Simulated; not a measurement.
# SiSb: from a guess to a relaxed structure

The task: take a trial cell of SiSb to zero force and stress.

Computed with an electronic-structure code (DFT PBE, scalar-relativistic, plane waves, PAW, unless a step's input says otherwise).

1 further run of the same task is left out (it didn't finish).

## 1. The structure to begin with

Symmetry: P6_3mc, No. 186, hexagonal system. Conventional cell: a = 4.043 Å, b = 4.043 Å, c = 6.619 Å, α = 90.00°, β = 90.00°, γ = 120.00°. Si (site symmetry 3m) has 4 Sb at 2.48 Å in its first shell of neighbours. Sb (site symmetry 3m) is surrounded by 4 Si at 2.48 Å.

Structure file:

```
Si Sb
1.0
     4.04295    0.00000    0.00000
    -2.02148    3.50130    0.00000
     0.00000    0.00000    6.61910
Si Sb
2 2
Cartesian
  2.0215 1.1671 3.3104
  0.0000 2.3342 0.0008
  2.0215 1.1671 5.7909
  0.0000 2.3342 2.4813
```

A structure generator made this guess: species swapped into a database cell of HgS (P6_3mc, No. 186), with Si on the Hg sites and Sb on the S sites. Its size is a rough estimate.

## 2. A first look at the guess

File input.yaml:

```yaml
crystal:
  lattice:
    - [4.04295151, 0.0, 0.0]
    - [-2.02147576, 3.50129872, 0.0]
    - [0.0, 0.0, 6.61909951]
  atoms:
    - { symbol: Si, position: [0.66666667, 0.33333333, 0.50012332] }
    - { symbol: Si, position: [0.33333333, 0.66666667, 0.00012332] }
    - { symbol: Sb, position: [0.66666667, 0.33333333, 0.87487668] }
    - { symbol: Sb, position: [0.33333333, 0.66666667, 0.37487668] }
basis:
  ecutwfc: 420
kpoints:
  mp_grid: { grid: [6, 6, 4] }
hamiltonian:
  xc: pbe
scf:
  occupations: { method: gaussian, width: 0.1 }
  lower_state_search: "off"
output:
  forces: true
  stress: true
  eigenvalues: true
```

Run with:

```sh
dft run input.yaml --threads 1 --pin off --max-ram 2560MiB --backend cpu --events-out ev --progress --plain --runs-dir out
```

The log of the run, cut to the lines that bear on the results:

```text
[...]
SCF converged after 7 iterations
Free energy (F): -14237.655690 eV
[...]
E sigma→0 (E₀):  -14237.648276 eV
Entropy (-TS):   -0.014827 eV (-3.707 meV/atom)
Fermi energy:    10.288580 eV
[...]
--- Forces (eV/Å), atoms counted from 1 ---
  atom   1  Si     0.00000000     0.00000000     0.20073301
  atom   2  Si    -0.00000000    -0.00000000     0.20073301
  atom   3  Sb     0.00000000     0.00000000    -0.20073599
  atom   4  Sb    -0.00000000    -0.00000000    -0.20073599
[...]
--- Stress (GPa, compression-positive) ---
       17.304565      -0.000000       0.000000
       -0.000000      17.304565      -0.000000
        0.000000      -0.000000      19.009646
  P = ⅓ Tr σ = 17.8729 GPa (178.729 kbar)
--- Band table (eV; the first three rows and the last of 21) ---
  k-point 0: bands = ["-19.7842", "-19.7832", "-19.7799", "-19.7799", "-19.7766", "-19.7766", "-19.7429", "-19.7429", "-19.7368", "-19.7368", "-3.9873", "-1.9621", "1.2906", "6.8617", "6.8617", "8.2009", "8.3954", "8.3954", "8.8715", "9.8487", "10.6241", "10.6241", "11.1840"]
[...]
```

Run time: 3.3 s. Hardware: 1 thread of Intel Xeon at 2.80GHz (Skylake/Cascade Lake), shared host; peak memory 0.38 GiB.

Read-out: pressure 17.9 GPa, largest force 0.20 eV/Å, gap on this mesh none (metal). A guess like this is first relaxed loosely on the coarse mesh.

## 3. Rough relaxation on the coarse mesh

input.yaml, as its differences from that of step 2:

```diff
@@ -23 +23,6 @@
   eigenvalues: true
+relax:
+  adjacent_minimum: "off"
+  f_tol: 0.04
+  max_steps: 70
+  cell: { stress_tol: 0.4 }
```

Run with:

```sh
dft run input.yaml --threads 1 --pin off --max-ram 2560MiB --backend cpu --events-out ev --progress --plain --runs-dir out
```

The log of the run:

```text
Warning: RAYON_NUM_THREADS=1 ignored (pool sized by the plan → 1); use --threads N
Engine: dft, x86_64-unknown-linux-gnu
Pseudopotentials: kind: paw
Pseudopotential: Si, paw, valence charge 4, recommended cutoff 420 eV (normal), Si.paw
Pseudopotential: Sb, paw, valence charge 15, recommended cutoff 420 eV (normal), Sb.paw
Functional definition: PBE
  parameter kappa = 0.804
  parameter beta = 0.06672455060314922
  exchange = pbe_x(kappa = kappa, mu = beta*pi^2/3)
  correlation = pbe_c(beta = beta)
Crystal: 4 atoms, lattice volume = 93.697 Å³
Basis set: ecut = 420 eV, 1811 PW (Γ), exchange–correlation on 60×60×90 points (8 copies of the dense FFT grid, shifted against one another)
Bands: 23, of which v1, the nominal top of the filled ones, is band 19 counted from 1 (18 counted from 0)
Symmetry: 12 space group operations
Space group: P63mc (ITA 186), of the structure as read, at distance tolerance 4.5e-5 Å
k-points: 21 of 144 (time reversal used)
Non-local potential: Si, projectors of the file, l = 0: 2, l = 1: 2, l = 2: 2
Non-local potential: Sb, projectors of the file, l = 0: 2, l = 1: 2, l = 2: 2, l = 3: 2
PAW form: soft (Blöchl's): semilocal exchange-correlation on the pseudo side does not see the compensation charge
PAW one-centre angular grid: Si, 110 points (default); XC on 64 Gauss nodes
PAW one-centre angular grid: Sb, 590 points (default); XC on 64 Gauss nodes
Initial density: superposition of atomic densities (neutral atoms: chi_scale 0, normalization atom), corrected by the library's trained network
Initial wavefunctions: pseudopotential atomic-orbital guess
Functional: x = pbe(κ = 0.804, μ = 0.2195149727645171), c = pbe(β = 0.06672455060314922)
SCF iter   1: F=—  HF=-14237.659296 eV  |F-HF|=—  |Δ(HF+E_count)|=         —  Δρ=2.57e-3  dr2=8.30e-3  ethr=1.77e-3  ⟨swp⟩=6.4  Hψ=2444  notcnv=0
preconditioner: auto → Resta (q_TF=auto, 2.347 Å⁻¹)  ε∞=5.1  [insulator: Δε(μ)=0.106 eV  Ē_g=8.054 eV  σ=0.100 eV  W_gap=0.50  n_scr=22 (ndim 8)  ℏωp=16.3 eV  f_vac=0.000  D(μ)=2.80/eV (n_scr^D=22)  ε∞_Penn≈5.1]
SCF iter   2: F=—  HF=-14237.656247 eV  |F-HF|=—  |Δ(HF+E_count)|=   3.05e-3  Δρ=1.47e-3  dr2=2.73e-3  ethr=2.18e-5  ⟨swp⟩=2.7  Hψ=1068  notcnv=0
preconditioner: auto → Kerker (q_TF=auto, 2.347 Å⁻¹)  [metal: Δε(μ)=0.098 eV  Ē_g=8.057 eV  σ=0.100 eV  W_gap=0.47  n_scr=22 (ndim 8)  ℏωp=16.3 eV  f_vac=0.000  D(μ)=2.88/eV (n_scr^D=22)]
SCF iter   3: F=—  HF=-14237.655827 eV  |F-HF|=—  |Δ(HF+E_count)|=   4.21e-4  Δρ=5.53e-4  dr2=2.19e-4  ethr=7.20e-6  ⟨swp⟩=2.2  Hψ=865  notcnv=0
SCF iter   4: F=—  HF=-14237.655704 eV  |F-HF|=—  |Δ(HF+E_count)|=   1.22e-4  Δρ=2.43e-4  dr2=5.98e-5  ethr=5.76e-7  ⟨swp⟩=2.0  Hψ=759  notcnv=0
SCF iter   5: F=—  HF=-14237.655692 eV  |F-HF|=—  |Δ(HF+E_count)|=   1.27e-5  Δρ=9.71e-5  dr2=8.29e-6  ethr=1.57e-7  ⟨swp⟩=2.0  Hψ=884  notcnv=0
SCF iter   6: F=—  HF=-14237.655690 eV  |F-HF|=—  |Δ(HF+E_count)|=   1.64e-6  Δρ=3.18e-5  dr2=8.97e-7  ethr=2.18e-8  ⟨swp⟩=2.0  Hψ=881  notcnv=0
SCF iter   7: F=-14237.655690 eV  HF=-14237.655690 eV  |F-HF|=4.14e-8  |Δ(HF+E_count)|=   8.85e-8  Δρ=9.99e-6  dr2=7.37e-8  ethr=2.63e-10  ⟨swp⟩=4.3  Hψ=2374  notcnv=0
SCF 1 converged in 7 iterations: F = -14237.655690 eV  dr2 = 7.37e-8
relax step   1: F+E_penalty+E_count = -14237.65568992 eV  Δ(F+E_penalty+E_count) = +0.000e0 eV  max|allowed force component| = 2.007e-1 eV/Å  Δτ_max = 0.0000 Å  P = +17.873 GPa  Ω = 93.697 Å³  (7 SCF iters, dr2 threshold 1.00e-7 eV, accepted)
Crystal: 4 atoms, lattice volume = 106.219 Å³
Basis set: ecut = 420 eV, 2057 PW (Γ), exchange–correlation on 60×60×90 points (8 copies of the dense FFT grid, shifted against one another)
Initial density: handed on by an earlier stage of this run
Initial wavefunctions: those handed on with the density
iter 1 solved again at ethr=1.14e-4 eV; its pass at ethr=3.10e-3 eV (dr2=4.35e-2 eV) is discarded
SCF iter   1: F=—  HF=-14238.586685 eV  |F-HF|=—  |Δ(HF+E_count)|=         —  Δρ=5.63e-3  dr2=4.41e-2  ethr=1.14e-4  ⟨swp⟩=1.0  Hψ=3342  notcnv=0
preconditioner: auto → Kerker (q_TF=auto, 2.299 Å⁻¹)  [metal: Δε(μ)=0.022 eV  Ē_g=7.534 eV  σ=0.100 eV  W_gap=0.12  n_scr=22 (ndim 8)  ℏωp=15.3 eV  f_vac=0.000  D(μ)=3.45/eV (n_scr^D=22)]
SCF iter   2: F=—  HF=-14238.578148 eV  |F-HF|=—  |Δ(HF+E_count)|=   8.54e-3  Δρ=3.40e-3  dr2=1.60e-2  ethr=1.14e-4  ⟨swp⟩=1.0  Hψ=484  notcnv=0
SCF iter   3: F=—  HF=-14238.574764 eV  |F-HF|=—  |Δ(HF+E_count)|=   3.38e-3  Δρ=5.95e-4  dr2=7.47e-4  ethr=4.22e-5  ⟨swp⟩=2.0  Hψ=630  notcnv=0
SCF iter   4: F=—  HF=-14238.574833 eV  |F-HF|=—  |Δ(HF+E_count)|=   6.93e-5  Δρ=2.13e-4  dr2=1.01e-4  ethr=1.96e-6  ⟨swp⟩=2.3  Hψ=641  notcnv=0
SCF iter   5: F=—  HF=-14238.574848 eV  |F-HF|=—  |Δ(HF+E_count)|=   1.50e-5  Δρ=7.93e-5  dr2=8.24e-6  ethr=2.65e-7  ⟨swp⟩=3.0  Hψ=905  notcnv=0
SCF iter   6: F=—  HF=-14238.574856 eV  |F-HF|=—  |Δ(HF+E_count)|=   7.71e-6  Δρ=2.09e-5  dr2=7.74e-7  ethr=2.17e-8  ⟨swp⟩=3.0  Hψ=917  notcnv=0
SCF iter   7: F=-14238.574857 eV  HF=-14238.574857 eV  |F-HF|=9.96e-8  |Δ(HF+E_count)|=   1.17e-6  Δρ=7.48e-6  dr2=1.03e-7  ethr=1.05e-9  ⟨swp⟩=7.1  Hψ=2204  notcnv=0
SCF 2 converged in 7 iterations: F = -14238.574857 eV  dr2 = 1.03e-7
relax step   2: F+E_penalty+E_count = -14238.57485737 eV  Δ(F+E_penalty+E_count) = -9.192e-1 eV  max|allowed force component| = 6.098e-2 eV/Å  Δτ_max = 0.0115 Å  P = +6.743 GPa  Ω = 106.219 Å³  energy of the carried Pulay correction = -2.537e-3 eV  (7 SCF iters, dr2 threshold 4.00e-7 eV, accepted)
Crystal: 4 atoms, lattice volume = 114.625 Å³
Basis set: ecut = 420 eV, 2239 PW (Γ), exchange–correlation on 60×60×90 points (8 copies of the dense FFT grid, shifted against one another)
iter 1 solved again at ethr=4.07e-5 eV; its pass at ethr=3.10e-3 eV (dr2=1.55e-2 eV) is discarded
SCF iter   1: F=—  HF=-14238.847655 eV  |F-HF|=—  |Δ(HF+E_count)|=         —  Δρ=3.34e-3  dr2=1.70e-2  ethr=4.07e-5  ⟨swp⟩=1.9  Hψ=3119  notcnv=0
preconditioner: auto → Kerker (q_TF=auto, 2.270 Å⁻¹)  [metal: Δε(μ)=0.106 eV  Ē_g=7.260 eV  σ=0.100 eV  W_gap=0.45  n_scr=22 (ndim 8)  ℏωp=14.7 eV  f_vac=0.003  D(μ)=1.95/eV (n_scr^D=10)]
SCF iter   2: F=—  HF=-14238.844345 eV  |F-HF|=—  |Δ(HF+E_count)|=   3.31e-3  Δρ=1.95e-3  dr2=5.75e-3  ethr=4.07e-5  ⟨swp⟩=1.2  Hψ=488  notcnv=0
SCF iter   3: F=—  HF=-14238.843161 eV  |F-HF|=—  |Δ(HF+E_count)|=   1.18e-3  Δρ=3.39e-4  dr2=2.65e-4  ethr=1.51e-5  ⟨swp⟩=2.0  Hψ=616  notcnv=0
SCF iter   4: F=—  HF=-14238.843172 eV  |F-HF|=—  |Δ(HF+E_count)|=   1.05e-5  Δρ=1.27e-4  dr2=4.15e-5  ethr=6.98e-7  ⟨swp⟩=2.0  Hψ=644  notcnv=0
SCF iter   5: F=—  HF=-14238.843185 eV  |F-HF|=—  |Δ(HF+E_count)|=   1.30e-5  Δρ=4.62e-5  dr2=3.46e-6  ethr=1.09e-7  ⟨swp⟩=2.0  Hψ=676  notcnv=0
SCF iter   6: F=-14238.843189 eV  HF=-14238.843188 eV  |F-HF|=4.54e-7  |Δ(HF+E_count)|=   3.52e-6  Δρ=1.17e-5  dr2=2.04e-7  ethr=1.05e-9  ⟨swp⟩=4.6  Hψ=2505  notcnv=0
SCF 3 converged in 6 iterations: F = -14238.843189 eV  dr2 = 2.04e-7
relax step   3: F+E_penalty+E_count = -14238.84318871 eV  Δ(F+E_penalty+E_count) = -2.683e-1 eV  max|allowed force component| = 3.211e-2 eV/Å  Δτ_max = 0.0237 Å  P = +2.083 GPa  Ω = 114.625 Å³  energy of the carried Pulay correction = -4.070e-3 eV  (6 SCF iters, dr2 threshold 4.00e-7 eV, accepted)
[... from here on, the SCF cycles and remarks between the steps are left out ...]
relax step   4: F+E_penalty+E_count = -14238.95480362 eV  Δ(F+E_penalty+E_count) = -1.116e-1 eV  max|allowed force component| = 3.432e-1 eV/Å  Δτ_max = 0.0428 Å  P = +0.853 GPa  Ω = 117.288 Å³  energy of the carried Pulay correction = -4.530e-3 eV  (6 SCF iters, dr2 threshold 4.00e-7 eV, accepted)
relax step   5: F+E_penalty+E_count = -14239.02580219 eV  Δ(F+E_penalty+E_count) = -7.100e-2 eV  max|allowed force component| = 4.483e-1 eV/Å  Δτ_max = 0.0202 Å  P = -0.884 GPa  Ω = 118.940 Å³  energy of the carried Pulay correction = -4.810e-3 eV  (5 SCF iters, dr2 threshold 4.00e-7 eV, accepted)
relax step   6: F+E_penalty+E_count = -14239.06542765 eV  Δ(F+E_penalty+E_count) = -3.963e-2 eV  max|allowed force component| = 1.119e-2 eV/Å  Δτ_max = 0.0230 Å  P = -0.678 GPa  Ω = 118.998 Å³  energy of the carried Pulay correction = -4.820e-3 eV  (6 SCF iters, dr2 threshold 4.00e-7 eV, accepted)
relax step   7: F+E_penalty+E_count = -14239.07588022 eV  Δ(F+E_penalty+E_count) = -1.045e-2 eV  max|allowed force component| = 3.372e-2 eV/Å  Δτ_max = 0.0055 Å  P = -0.554 GPa  Ω = 117.762 Å³  energy of the carried Pulay correction = -4.611e-3 eV  (5 SCF iters, dr2 threshold 4.00e-7 eV, accepted)
relax step   8: F+E_penalty+E_count = -14239.07841982 eV  Δ(F+E_penalty+E_count) = -2.540e-3 eV  max|allowed force component| = 7.412e-3 eV/Å  Δτ_max = 0.0006 Å  P = -0.108 GPa  Ω = 117.052 Å³  energy of the carried Pulay correction = -4.490e-3 eV  (4 SCF iters, dr2 threshold 4.00e-7 eV, accepted)
relax step   9: F+E_penalty+E_count = -14239.13494514 eV  Δ(F+E_penalty+E_count) = -5.653e-2 eV  max|allowed force component| = 8.275e-3 eV/Å  Δτ_max = 0.0000 Å  P = +0.629 GPa  Ω = 117.052 Å³  stress off target by 1.86e0 GPa  SCF on the basis re-selected at this cell (its energy is not comparable with the rows above)  (6 SCF iters)
relax step  10: F+E_penalty+E_count = -14239.15063363 eV  Δ(F+E_penalty+E_count) = -1.569e-2 eV  max|allowed force component| = 3.939e-4 eV/Å  Δτ_max = 0.0021 Å  P = +0.211 GPa  Ω = 118.098 Å³  energy of the carried Pulay correction = -1.654e-4 eV  (5 SCF iters, dr2 threshold 4.00e-7 eV, accepted)
relax step  11: F+E_penalty+E_count = -14239.15218567 eV  Δ(F+E_penalty+E_count) = -1.552e-3 eV  max|allowed force component| = 1.334e-2 eV/Å  Δτ_max = 0.0014 Å  P = -0.006 GPa  Ω = 118.746 Å³  energy of the carried Pulay correction = -2.720e-4 eV  (4 SCF iters, dr2 threshold 4.00e-7 eV, accepted)
iter 1 solved again at ethr=2.53e-7 eV; its pass at ethr=3.10e-3 eV (dr2=9.60e-5 eV) is discarded
SCF iter   1: F=—  HF=-14239.152483 eV  |F-HF|=—  |Δ(HF+E_count)|=         —  Δρ=2.23e-5  dr2=1.42e-7  ethr=2.53e-7  ⟨swp⟩=3.1  Hψ=3666  notcnv=0
preconditioner: auto → LDOS  [insulator: Δε(μ)=0.244 eV  Ē_g=7.155 eV  σ=0.100 eV  W_gap=0.73  n_scr=22 (ndim 8)  ℏωp=14.5 eV  f_vac=0.012  D(μ)=1.09/eV (n_scr^D=2)  ε∞_Penn≈5.1  β→1.0]
SCF iter   2: F=—  HF=-14239.152469 eV  |F-HF|=—  |Δ(HF+E_count)|=   1.42e-5  Δρ=5.32e-6  dr2=3.73e-8  ethr=3.74e-10  ⟨swp⟩=2.9  Hψ=976  notcnv=0
SCF iter   3: F=-14239.152469 eV  HF=-14239.152469 eV  |F-HF|=6.37e-11  |Δ(HF+E_count)|=   1.65e-8  Δρ=1.42e-6  dr2=2.30e-9  ethr=6.74e-12  ⟨swp⟩=5.6  Hψ=2578  notcnv=0
SCF 12 converged in 3 iterations: F = -14239.152469 eV  dr2 = 2.30e-9
relax step  12: F+E_penalty+E_count = -14239.15246869 eV  Δ(F+E_penalty+E_count) = -2.830e-4 eV  max|allowed force component| = 1.340e-2 eV/Å  Δτ_max = 0.0000 Å  P = -0.009 GPa  Ω = 118.746 Å³  stress off target by 1.99e-2 GPa  SCF on the basis re-selected at this cell (its energy is not comparable with the rows above)  (3 SCF iters)
basis re-selected at this cell: Δ(F+E_penalty+E_count) = -2.830e-4 eV, ΔP = -0.003 GPa vs the last step (what re-selecting the basis moved, of the pressure what is left beyond the Pulay correction that the steps carried, after the strain that the cell walked since its last selection, with what the two solves' SCF thresholds leave and, on support functions, any second-order correction that the steps lacked; it is no measure of the basis error at this ecutwfc). This SCF's stress stands 1.99e-2 GPa from its target on what of the cell is left free (relax.cell.stress_tol is 4.00e-1 GPa) and its largest allowed force component is 1.34e-2 eV/Å (relax.f_tol is 4.00e-2 eV/Å): within both
SCF converged after 3 iterations
Free energy (F): -14239.152469 eV
Harris-Foulkes:  -14239.152469 eV  (|F-HF|=6.37e-11)
Internal energy: -14239.147009 eV  (E = F + TS)
E sigma→0 (E₀):  -14239.149739 eV
Entropy (-TS):   -0.005459 eV (-1.365 meV/atom)
Fermi energy:    6.549522 eV
--- Per-component energies (eV) ---
  E_band       = -419.073689
  E_kinetic    = 489.461451
  E_local      = -3916.960747  (includes V_loc(G=0)·N_el)
  E_nonlocal   = 777.834312
  E_hartree    = 1754.331621
  E_xc         = -384.859067
  E_vxc        = -282.606739  (∫ρ·V_xc dr)
  E_paw        = -10176.641404  (= ΣΔE_a)
  E_vpaw       = -995.467450  (= ΣTr[D̂ρ^β])
  E_aug_tail   = 0.000011  (compensation charges beyond the density's cutoff)
  E_ewald      = -2782.313186
  E_smearing   = -0.005459  (= −TS)
  E_closure    = -0.000000  (closes the sum)
  Σ components = -14239.152469   (vs F -14239.152469, Δ=0.00e0)
--- Forces (eV/Å), atoms counted from 1 ---
  atom   1  Si     0.00000000     0.00000000    -0.01339586
  atom   2  Si     0.00000000    -0.00000000    -0.01339586
  atom   3  Sb     0.00000000     0.00000000     0.01339476
  atom   4  Sb    -0.00000000    -0.00000000     0.01339476
  max |Σ_I F_I| component: 2.21e-6 eV/Å
--- Stress (GPa, compression-positive) ---
       -0.019922      -0.000000       0.000000
       -0.000000      -0.019922      -0.000000
        0.000000      -0.000000       0.012616
  P = ⅓ Tr σ = -0.0091 GPa (-0.091 kbar)
--- Band table (eV; the first three rows and the last of 21) ---
  k-point 0: bands = ["-22.3686", "-22.3676", "-22.3627", "-22.3627", "-22.3620", "-22.3620", "-22.3375", "-22.3375", "-22.3374", "-22.3374", "-5.2330", "-4.4673", "-0.4682", "3.6487", "4.7160", "5.5349", "5.5349", "6.1608", "6.1608", "7.5132", "8.3741", "8.6607", "8.6607"]
  k-point 1: bands = ["-22.3685", "-22.3677", "-22.3626", "-22.3626", "-22.3621", "-22.3621", "-22.3375", "-22.3375", "-22.3374", "-22.3374", "-5.1454", "-4.6142", "-0.0753", "2.3664", "5.6084", "5.6084", "6.0438", "6.0438", "6.1587", "7.5614", "8.3176", "8.8350", "8.8350"]
  k-point 2: bands = ["-22.3681", "-22.3681", "-22.3623", "-22.3623", "-22.3623", "-22.3623", "-22.3374", "-22.3374", "-22.3374", "-22.3374", "-4.9073", "-4.9073", "0.9485", "0.9485", "5.8058", "5.8058", "5.8058", "5.8058", "7.5148", "7.5148", "8.7934", "8.7934", "9.2296"]
  k-point 20: bands = ["-22.3659", "-22.3659", "-22.3637", "-22.3637", "-22.3617", "-22.3617", "-22.3333", "-22.3333", "-22.3320", "-22.3320", "-2.7254", "-2.7254", "-0.9804", "-0.9804", "2.4661", "2.4661", "3.7391", "3.7391", "6.1559", "6.1559", "8.6222", "8.6222", "11.8820"]
--- Relaxed structure (10 steps of the walk, 10 accepted, 2 SCFs on fresh bases) ---
  F+E_penalty+E_count = -14239.15246869 eV   max|allowed force component| = 1.340e-2 eV/Å   (the final SCF, on the basis selected at the relaxed cell)
  cell:  # Å, volume = 118.7465 Å³
    - [4.0603488513932255, 2.899173445857532e-9, -3.4830077959150787e-34]
    - [-2.03017442820737, 3.516365252083913, 1.0622308457436517e-33]
    - [1.5572389488635435e-33, 7.832858731977886e-34, 8.316936567649945]
  atoms:
    - { symbol: Si, position: [0.6666666666666665, 0.33333333333333326, 0.5117114129265848] }
    - { symbol: Si, position: [0.33333333333333315, 0.6666666666666664, 0.011711412926584956] }
    - { symbol: Sb, position: [0.6666666666666665, 0.33333333333333326, 0.8632885870734148] }
    - { symbol: Sb, position: [0.33333333333333315, 0.6666666666666664, 0.36328858707341505] }
```

Run time: 44 s. Hardware: 1 thread of Intel Xeon at 2.80GHz (Skylake/Cascade Lake), shared host; peak memory 0.43 GiB.

Step by step:

| step | E - E(step 1) (eV/cell) | largest force component (eV/Å) | pressure (GPa) | volume (Å³) |
| --- | --- | --- | --- | --- |
| 1 | 0.0000 | 0.2007 | 17.87 | 93.70 |
| 2 | -0.9192 | 0.0610 | 6.74 | 106.22 |
| 3 | -1.1875 | 0.0321 | 2.08 | 114.62 |
| 4 | -1.2991 | 0.3432 | 0.85 | 117.29 |
| 5 | -1.3701 | 0.4483 | -0.88 | 118.94 |
| 6 | -1.4097 | 0.0112 | -0.68 | 119.00 |
| 7 | -1.4202 | 0.0337 | -0.55 | 117.76 |
| 8 | -1.4227 | 0.0074 | -0.11 | 117.05 |
| 9 | -1.4793 | 0.0083 | 0.63 | 117.05 |
| 10 | -1.4949 | 0.0004 | 0.21 | 118.10 |
| 11 | -1.4965 | 0.0133 | -0.01 | 118.75 |
| 12 | -1.4968 | 0.0134 | -0.01 | 118.75 |

Step 1 is the start. Steps 9, 12 each repeat the geometry before them on a plane-wave basis chosen anew, so the energy can jump there without any move.

|  | before | after | change |
| --- | --- | --- | --- |
| a (Å) | 4.043 | 4.060 | +0.4 % |
| b (Å) | 4.043 | 4.060 | +0.4 % |
| c (Å) | 6.619 | 8.317 | +25.7 % |
| volume (Å³/atom) | 23.42 | 29.69 | +26.7 % |
| shortest distance (Å) | 2.477 | 2.649 | +7.0 % |
| space group (0.01 Å) | P6_3mc | P6_3mc | same |

Forces and stress were held to the start's 12 operations: a distortion of lower symmetry was not tested.

(Continued in part 2 of 2.)
